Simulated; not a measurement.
# BGeH₃ (triplet): PBE, revPBE, r2SCAN, PBE0, B3LYP over vertical spin and charge gaps and displaced geometries, cc-pVDZ

Aim: run BGeH₃ (triplet) with these functionals over vertical spin and charge gaps and displaced geometries, and hold them against the top wave-function level at the same points.

Computed with an electronic-structure code, Gaussian basis. Level: cc-pVDZ, all electrons in the functionals.

The runs, in order: PBE, revPBE, r2SCAN, PBE0, B3LYP, at charge 0, triplet; charge 0, singlet; charge 0, quintet; charge 1, doublet; charge 1, quartet; displaced geometry v1; displaced geometry v2 (not every functional at every point).

25 further runs of the same task are left out: 2 for a known fault of the program, 7 that didn't finish, 16 set aside as unsound or not needed.

## 1. The system

The geometry is a PBE0/def2-TZVP stationary point (not a proven minimum). No spin-orbit coupling is included. The filled d shell of Ge may be among the frozen orbitals whatever the setting's name suggests; the logs give the count.

5 atoms, charge 0, spin multiplicity 3.

Atoms are counted from 1 here; the program's logs count them from 0.

Bond lengths: Ge1–B2 1.947 Å, Ge1–H3 1.543 Å, Ge1–H4 1.534 Å, B2–H5 1.189 Å. Angles: B2–Ge1–H3 128.4°, B2–Ge1–H4 122.3°, H3–Ge1–H4 109.4°, Ge1–B2–H5 134.1°.

No dispersion term is added. B3LYP takes the VWN-RPA correlation.

The geometry shown and the zero of energy belong to the point charge 0, triplet. The yardstick, UCCSDT(Q), and other wave-function levels (R restricted, U unrestricted, valence and pair active spaces) come from earlier runs.

## 2. PBE, charge 0, triplet

in.yaml reads:

```yaml
crystal:
  periodic: [false, false, false]
  atoms:
    - {symbol: Ge, position_ang: [0.000000, 0.015295, 0.254755]}
    - {symbol: B, position_ang: [0.000000, -0.169422, -1.683611]}
    - {symbol: H, position_ang: [0.000000, 1.310352, 1.093730]}
    - {symbol: H, position_ang: [0.000000, -1.198297, 1.192594]}
    - {symbol: H, position_ang: [0.000000, 0.602851, -2.587791]}
basis:
  gaussian: {orbitals: cc-pVDZ}
magnetization: {spin_polarized: true, initial_magnetization: 2}
hamiltonian: {xc: {name: PBE}}
output: {orbitals: {seedname: orbitals}}
```

Started as:

```console
$ dft run in.yaml --threads 1 --pin off --events-out ev --progress --plain --max-ram 2393MiB
```

The program printed, shortened:

```text
Functional definition: PBE
  name "PBE"
  cite "Perdew, Burke & Ernzerhof, Phys. Rev. Lett. 77, 3865 (1996) doi:10.1103/PhysRevLett.77.3865"
  parent pbe
[...]
703 factors; their error is unknown
[...]
mean field -57228.84577910 eV, -2103.1212912769 hartree, gradient 1.3e-5 eV, S^2 2.003940; 0 other end points of the search recorded, 0 dependent functions left out
reference -57228.84581146 eV, -2103.1212924662 hartree; 21, 19 occupied and 35, 37 virtual orbitals, 703 factors
Total energy: -57228.84581146 eV, -2103.1212924662 hartree
```

It took 1.2 s on 1 thread of Arm Neoverse V2, shared host.

From the report: ⟨S²⟩ of the determinant 2.004 (pure triplet: 2.00).

## 3. PBE, charge 0, singlet

in.yaml, as its differences from that of step 2:

```diff
@@ -10,3 +10,3 @@
   gaussian: {orbitals: cc-pVDZ}
-magnetization: {spin_polarized: true, initial_magnetization: 2}
+magnetization: {spin_polarized: true, initial_magnetization: 0}
 hamiltonian: {xc: {name: PBE}}
```

The command is unchanged.

The program printed, shortened:

```text
Functional definition: PBE
  name "PBE"
  cite "Perdew, Burke & Ernzerhof, Phys. Rev. Lett. 77, 3865 (1996) doi:10.1103/PhysRevLett.77.3865"
  parent pbe
[...]
703 factors; their error is unknown
[...]
mean field -57228.78853937 eV, -2103.1191877556 hartree, gradient 7.2e-6 eV, S^2 0.640115; 12 other end points of the search recorded, 0 dependent functions left out
reference -57228.78857017 eV, -2103.1191888876 hartree; 20, 20 occupied and 36, 36 virtual orbitals, 703 factors
Total energy: -57228.78857017 eV, -2103.1191888876 hartree
```

Wall time 9 s (1 thread of Arm Neoverse V2, shared host).

From the report: ⟨S²⟩ of the determinant 0.640 (pure singlet: 0.00). The determinant is far from a pure spin state, so its energy mixes those of several spin states (harmless only where they are near-degenerate, as at dissociation).

From charge 0, triplet: +5.5 kJ/mol.

## 4. PBE, charge 0, quintet

in.yaml, as its differences from that of step 3:

```diff
@@ -10,3 +10,3 @@
   gaussian: {orbitals: cc-pVDZ}
-magnetization: {spin_polarized: true, initial_magnetization: 0}
+magnetization: {spin_polarized: true, initial_magnetization: 4}
 hamiltonian: {xc: {name: PBE}}
```

Same command.

The program printed, shortened:

```text
Functional definition: PBE
  name "PBE"
  cite "Perdew, Burke & Ernzerhof, Phys. Rev. Lett. 77, 3865 (1996) doi:10.1103/PhysRevLett.77.3865"
  parent pbe
[...]
703 factors; their error is unknown
[...]
mean field -57223.48961944 eV, -2102.9244560400 hartree, gradient 1.2e-5 eV, S^2 6.003670; 7 other end points of the search recorded, 0 dependent functions left out
reference -57223.48965407 eV, -2102.9244573128 hartree; 22, 18 occupied and 34, 38 virtual orbitals, 703 factors
Total energy: -57223.48965407 eV, -2102.9244573128 hartree
```

Wall time 4.7 s (1 thread of Arm Neoverse V2, shared host).

From the report: ⟨S²⟩ of the determinant 6.004 (pure quintet: 6.00).

From charge 0, triplet: +516.8 kJ/mol.

## 5. PBE, charge 1, doublet

in.yaml, as its differences from that of step 4:

```diff
@@ -10,3 +10,4 @@
   gaussian: {orbitals: cc-pVDZ}
-magnetization: {spin_polarized: true, initial_magnetization: 4}
+total_charge: 1
+magnetization: {spin_polarized: true, initial_magnetization: 1}
 hamiltonian: {xc: {name: PBE}}
```

Same command.

The program printed, shortened:

```text
Functional definition: PBE
  name "PBE"
  cite "Perdew, Burke & Ernzerhof, Phys. Rev. Lett. 77, 3865 (1996) doi:10.1103/PhysRevLett.77.3865"
  parent pbe
[...]
703 factors; their error is unknown
[...]
mean field -57220.83845197 eV, -2102.8270274327 hartree, gradient 2.4e-5 eV, S^2 0.754140; 4 other end points of the search recorded, 0 dependent functions left out
reference -57220.83848320 eV, -2102.8270285803 hartree; 20, 19 occupied and 36, 37 virtual orbitals, 703 factors
Total energy: -57220.83848320 eV, -2102.8270285803 hartree
```

Run time: 3 s. Hardware: 1 thread of Arm Neoverse V2, shared host.

From the report: ⟨S²⟩ of the determinant 0.754 (pure doublet: 0.75).

From charge 0, triplet: +772.6 kJ/mol.

## 6. PBE, charge 1, quartet

in.yaml, as its differences from that of step 5:

```diff
@@ -11,3 +11,3 @@
 total_charge: 1
-magnetization: {spin_polarized: true, initial_magnetization: 1}
+magnetization: {spin_polarized: true, initial_magnetization: 3}
 hamiltonian: {xc: {name: PBE}}
```

Same command.

The program printed, shortened:

```text
Functional definition: PBE
  name "PBE"
  cite "Perdew, Burke & Ernzerhof, Phys. Rev. Lett. 77, 3865 (1996) doi:10.1103/PhysRevLett.77.3865"
  parent pbe
[...]
703 factors; their error is unknown
[...]
mean field -57217.62158555 eV, -2102.7088097720 hartree, gradient 2.6e-5 eV, S^2 3.752605; 3 other end points of the search recorded, 0 dependent functions left out
reference -57217.62161795 eV, -2102.7088109629 hartree; 21, 18 occupied and 35, 38 virtual orbitals, 703 factors
Total energy: -57217.62161795 eV, -2102.7088109629 hartree
```

It took 2.5 s on 1 thread of Arm Neoverse V2, shared host.

From the report: ⟨S²⟩ of the determinant 3.753 (pure quartet: 3.75).

From charge 0, triplet: +1083.0 kJ/mol.

## 7. PBE, displaced geometry v1

in.yaml reads:

```yaml
crystal:
  periodic: [false, false, false]
  atoms:
    - {symbol: Ge, position_ang: [0.001346, 0.017080, 0.257935]}
    - {symbol: B, position_ang: [0.000513, -0.183780, -1.691585]}
    - {symbol: H, position_ang: [0.048477, 1.355304, 1.043143]}
    - {symbol: H, position_ang: [-0.054300, -1.216159, 1.171810]}
    - {symbol: H, position_ang: [-0.096684, 0.601168, -2.660065]}
basis:
  gaussian: {orbitals: cc-pVDZ}
magnetization: {spin_polarized: true, initial_magnetization: 2}
hamiltonian: {xc: {name: PBE}}
output: {orbitals: {seedname: orbitals}}
```

The command is unchanged.

The program printed, shortened:

```text
Functional definition: PBE
  name "PBE"
  cite "Perdew, Burke & Ernzerhof, Phys. Rev. Lett. 77, 3865 (1996) doi:10.1103/PhysRevLett.77.3865"
  parent pbe
[...]
703 factors; their error is unknown
[...]
mean field -57228.82301365 eV, -2103.1204546621 hartree, gradient 1.5e-5 eV, S^2 2.004143; 0 other end points of the search recorded, 0 dependent functions left out
reference -57228.82304652 eV, -2103.1204558700 hartree; 21, 19 occupied and 35, 37 virtual orbitals, 703 factors
Total energy: -57228.82304652 eV, -2103.1204558700 hartree
```

It took 1.3 s on 1 thread of Arm Neoverse V2, shared host.

From the report: ⟨S²⟩ of the determinant 2.004 (pure triplet: 2.00).

From charge 0, triplet: +2.2 kJ/mol.

## 8. PBE, displaced geometry v2

in.yaml reads:

```yaml
crystal:
  periodic: [false, false, false]
  atoms:
    - {symbol: Ge, position_ang: [0.022962, 0.016601, 0.253961]}
    - {symbol: B, position_ang: [-0.141912, -0.159743, -1.672812]}
    - {symbol: H, position_ang: [-0.065291, 1.287608, 1.096349]}
    - {symbol: H, position_ang: [0.017817, -1.276311, 1.213427]}
    - {symbol: H, position_ang: [-0.085242, 0.505704, -2.669841]}
basis:
  gaussian: {orbitals: cc-pVDZ}
magnetization: {spin_polarized: true, initial_magnetization: 2}
hamiltonian: {xc: {name: PBE}}
output: {orbitals: {seedname: orbitals}}
```

Same command.

The program printed, shortened:

```text
Functional definition: PBE
  name "PBE"
  cite "Perdew, Burke & Ernzerhof, Phys. Rev. Lett. 77, 3865 (1996) doi:10.1103/PhysRevLett.77.3865"
  parent pbe
[...]
703 factors; their error is unknown
[...]
mean field -57228.79212261 eV, -2103.1193194373 hartree, gradient 1.4e-5 eV, S^2 2.004503; 0 other end points of the search recorded, 0 dependent functions left out
reference -57228.79215548 eV, -2103.1193206453 hartree; 21, 19 occupied and 35, 37 virtual orbitals, 703 factors
Total energy: -57228.79215548 eV, -2103.1193206453 hartree
```

It took 1.2 s on 1 thread of Arm Neoverse V2, shared host.

From the report: ⟨S²⟩ of the determinant 2.005 (pure triplet: 2.00).

From charge 0, triplet: +5.2 kJ/mol.

## 9. revPBE, charge 0, triplet

in.yaml reads:

```yaml
crystal:
  periodic: [false, false, false]
  atoms:
    - {symbol: Ge, position_ang: [0.000000, 0.015295, 0.254755]}
    - {symbol: B, position_ang: [0.000000, -0.169422, -1.683611]}
    - {symbol: H, position_ang: [0.000000, 1.310352, 1.093730]}
    - {symbol: H, position_ang: [0.000000, -1.198297, 1.192594]}
    - {symbol: H, position_ang: [0.000000, 0.602851, -2.587791]}
basis:
  gaussian: {orbitals: cc-pVDZ}
magnetization: {spin_polarized: true, initial_magnetization: 2}
hamiltonian: {xc: {name: revPBE}}
```

Launched as before.

The program printed, shortened:

```text
Functional definition: revPBE
  name "revPBE"
  cite "Zhang & Yang, Phys. Rev. Lett. 80, 890 (1998) doi:10.1103/PhysRevLett.80.890"
  cite "Perdew, Burke & Ernzerhof, Phys. Rev. Lett. 77, 3865 (1996) doi:10.1103/PhysRevLett.77.3865"
[...]
703 factors; their error is unknown
[...]
mean field -57234.37319434 eV, -2103.3244200406 hartree, gradient 1.4e-5 eV, S^2 2.004514; 0 other end points of the search recorded, 0 dependent functions left out
reference -57234.37323458 eV, -2103.3244215194 hartree; 21, 19 occupied and 35, 37 virtual orbitals, 703 factors
Total energy: -57234.37323458 eV, -2103.3244215194 hartree
```

Wall time 1.3 s (1 thread of Arm Neoverse V2, shared host).

From the report: ⟨S²⟩ of the determinant 2.005 (pure triplet: 2.00).

## 10. revPBE, charge 0, singlet

in.yaml, as its differences from that of step 9:

```diff
@@ -10,3 +10,3 @@
   gaussian: {orbitals: cc-pVDZ}
-magnetization: {spin_polarized: true, initial_magnetization: 2}
+magnetization: {spin_polarized: true, initial_magnetization: 0}
 hamiltonian: {xc: {name: revPBE}}
```

Launched as before.

The program printed, shortened:

```text
Functional definition: revPBE
  name "revPBE"
  cite "Zhang & Yang, Phys. Rev. Lett. 80, 890 (1998) doi:10.1103/PhysRevLett.80.890"
  cite "Perdew, Burke & Ernzerhof, Phys. Rev. Lett. 77, 3865 (1996) doi:10.1103/PhysRevLett.77.3865"
[...]
703 factors; their error is unknown
[...]
mean field -57234.28649980 eV, -2103.3212340747 hartree, gradient 4.7e-6 eV, S^2 0.658117; 12 other end points of the search recorded, 0 dependent functions left out
reference -57234.28653803 eV, -2103.3212354798 hartree; 20, 20 occupied and 36, 36 virtual orbitals, 703 factors
Total energy: -57234.28653803 eV, -2103.3212354798 hartree
```

It took 9 s on 1 thread of Arm Neoverse V2, shared host.

From the report: ⟨S²⟩ of the determinant 0.658 (pure singlet: 0.00). The determinant is far from a pure spin state, so its energy mixes those of several spin states (harmless only where they are near-degenerate, as at dissociation).

From charge 0, triplet: +8.4 kJ/mol.

## 11. r2SCAN, charge 0, triplet

in.yaml, as its differences from that of step 10:

```diff
@@ -10,3 +10,3 @@
   gaussian: {orbitals: cc-pVDZ}
-magnetization: {spin_polarized: true, initial_magnetization: 0}
-hamiltonian: {xc: {name: revPBE}}
+magnetization: {spin_polarized: true, initial_magnetization: 2}
+hamiltonian: {xc: {name: r2SCAN}}
```

Same command.

The program printed, shortened:

```text
Functional definition: r2SCAN
  name "r2SCAN"
  cite "Furness, Kaplan, Ning, Perdew & Sun, J. Phys. Chem. Lett. 11, 8208 (2020) doi:10.1021/acs.jpclett.0c02405"
  cite "Furness, Kaplan, Ning, Perdew & Sun, J. Phys. Chem. Lett. 11, 9248 (2020) doi:10.1021/acs.jpclett.0c03077"
  parent r2scan
[...]
703 factors; their error is unknown
[...]
mean field -57238.08627681 eV, -2103.4608733044 hartree, gradient 2.3e-5 eV, S^2 2.008020; 0 other end points of the search recorded, 0 dependent functions left out
reference -57238.08628735 eV, -2103.4608736919 hartree; 21, 19 occupied and 35, 37 virtual orbitals, 703 factors
Total energy: -57238.08628735 eV, -2103.4608736919 hartree
```

It took 3.3 s on 1 thread of Arm Neoverse V2, shared host.

From the report: ⟨S²⟩ of the determinant 2.008 (pure triplet: 2.00).

## 12. r2SCAN, charge 0, singlet

in.yaml, as its differences from that of step 11:

```diff
@@ -10,3 +10,3 @@
   gaussian: {orbitals: cc-pVDZ}
-magnetization: {spin_polarized: true, initial_magnetization: 2}
+magnetization: {spin_polarized: true, initial_magnetization: 0}
 hamiltonian: {xc: {name: r2SCAN}}
```

The command is unchanged.

The program printed, shortened:

```text
Functional definition: r2SCAN
  name "r2SCAN"
  cite "Furness, Kaplan, Ning, Perdew & Sun, J. Phys. Chem. Lett. 11, 8208 (2020) doi:10.1021/acs.jpclett.0c02405"
  cite "Furness, Kaplan, Ning, Perdew & Sun, J. Phys. Chem. Lett. 11, 9248 (2020) doi:10.1021/acs.jpclett.0c03077"
  parent r2scan
[...]
703 factors; their error is unknown
[...]
mean field -57237.95347128 eV, -2103.4559927912 hartree, gradient 1.2e-6 eV, S^2 1.011434; 6 other end points of the search recorded, 0 dependent functions left out
reference -57237.95348164 eV, -2103.4559931721 hartree; 20, 20 occupied and 36, 36 virtual orbitals, 703 factors
Total energy: -57237.95348164 eV, -2103.4559931721 hartree
```

It took 31 s on 1 thread of Arm Neoverse V2, shared host.

From the report: ⟨S²⟩ of the determinant 1.011 (pure singlet: 0.00). The determinant is far from a pure spin state, so its energy mixes those of several spin states (harmless only where they are near-degenerate, as at dissociation).

From charge 0, triplet: +12.8 kJ/mol.

## 13. r2SCAN, charge 0, quintet

in.yaml, as its differences from that of step 12:

```diff
@@ -10,3 +10,3 @@
   gaussian: {orbitals: cc-pVDZ}
-magnetization: {spin_polarized: true, initial_magnetization: 0}
+magnetization: {spin_polarized: true, initial_magnetization: 4}
 hamiltonian: {xc: {name: r2SCAN}}
```

The command is unchanged.

The program printed, shortened:

```text
Functional definition: r2SCAN
  name "r2SCAN"
  cite "Furness, Kaplan, Ning, Perdew & Sun, J. Phys. Chem. Lett. 11, 8208 (2020) doi:10.1021/acs.jpclett.0c02405"
  cite "Furness, Kaplan, Ning, Perdew & Sun, J. Phys. Chem. Lett. 11, 9248 (2020) doi:10.1021/acs.jpclett.0c03077"
  parent r2scan
[...]
703 factors; their error is unknown
[...]
mean field -57232.76037708 eV, -2103.2651500994 hartree, gradient 2.7e-5 eV, S^2 6.007573; 3 other end points of the search recorded, 0 dependent functions left out
reference -57232.76038788 eV, -2103.2651504964 hartree; 22, 18 occupied and 34, 38 virtual orbitals, 703 factors
Total energy: -57232.76038788 eV, -2103.2651504964 hartree
```

Wall time 5.5 s (1 thread of Arm Neoverse V2, shared host).

From the report: ⟨S²⟩ of the determinant 6.008 (pure quintet: 6.00).

From charge 0, triplet: +513.9 kJ/mol.

## 14. r2SCAN, charge 1, doublet

in.yaml, as its differences from that of step 13:

```diff
@@ -10,3 +10,4 @@
   gaussian: {orbitals: cc-pVDZ}
-magnetization: {spin_polarized: true, initial_magnetization: 4}
+total_charge: 1
+magnetization: {spin_polarized: true, initial_magnetization: 1}
 hamiltonian: {xc: {name: r2SCAN}}
```

The command is unchanged.

The program printed, shortened:

```text
Functional definition: r2SCAN
  name "r2SCAN"
  cite "Furness, Kaplan, Ning, Perdew & Sun, J. Phys. Chem. Lett. 11, 8208 (2020) doi:10.1021/acs.jpclett.0c02405"
  cite "Furness, Kaplan, Ning, Perdew & Sun, J. Phys. Chem. Lett. 11, 9248 (2020) doi:10.1021/acs.jpclett.0c03077"
  parent r2scan
[...]
703 factors; their error is unknown
[...]
mean field -57229.91673979 eV, -2103.1606483564 hartree, gradient 1.6e-5 eV, S^2 0.758539; 4 other end points of the search recorded, 0 dependent functions left out
reference -57229.91675067 eV, -2103.1606487562 hartree; 20, 19 occupied and 36, 37 virtual orbitals, 703 factors
Total energy: -57229.91675067 eV, -2103.1606487562 hartree
```

It took 7.5 s on 1 thread of Arm Neoverse V2, shared host.

From the report: ⟨S²⟩ of the determinant 0.759 (pure doublet: 0.75).

From charge 0, triplet: +788.2 kJ/mol.

[end of part 1 of 3]
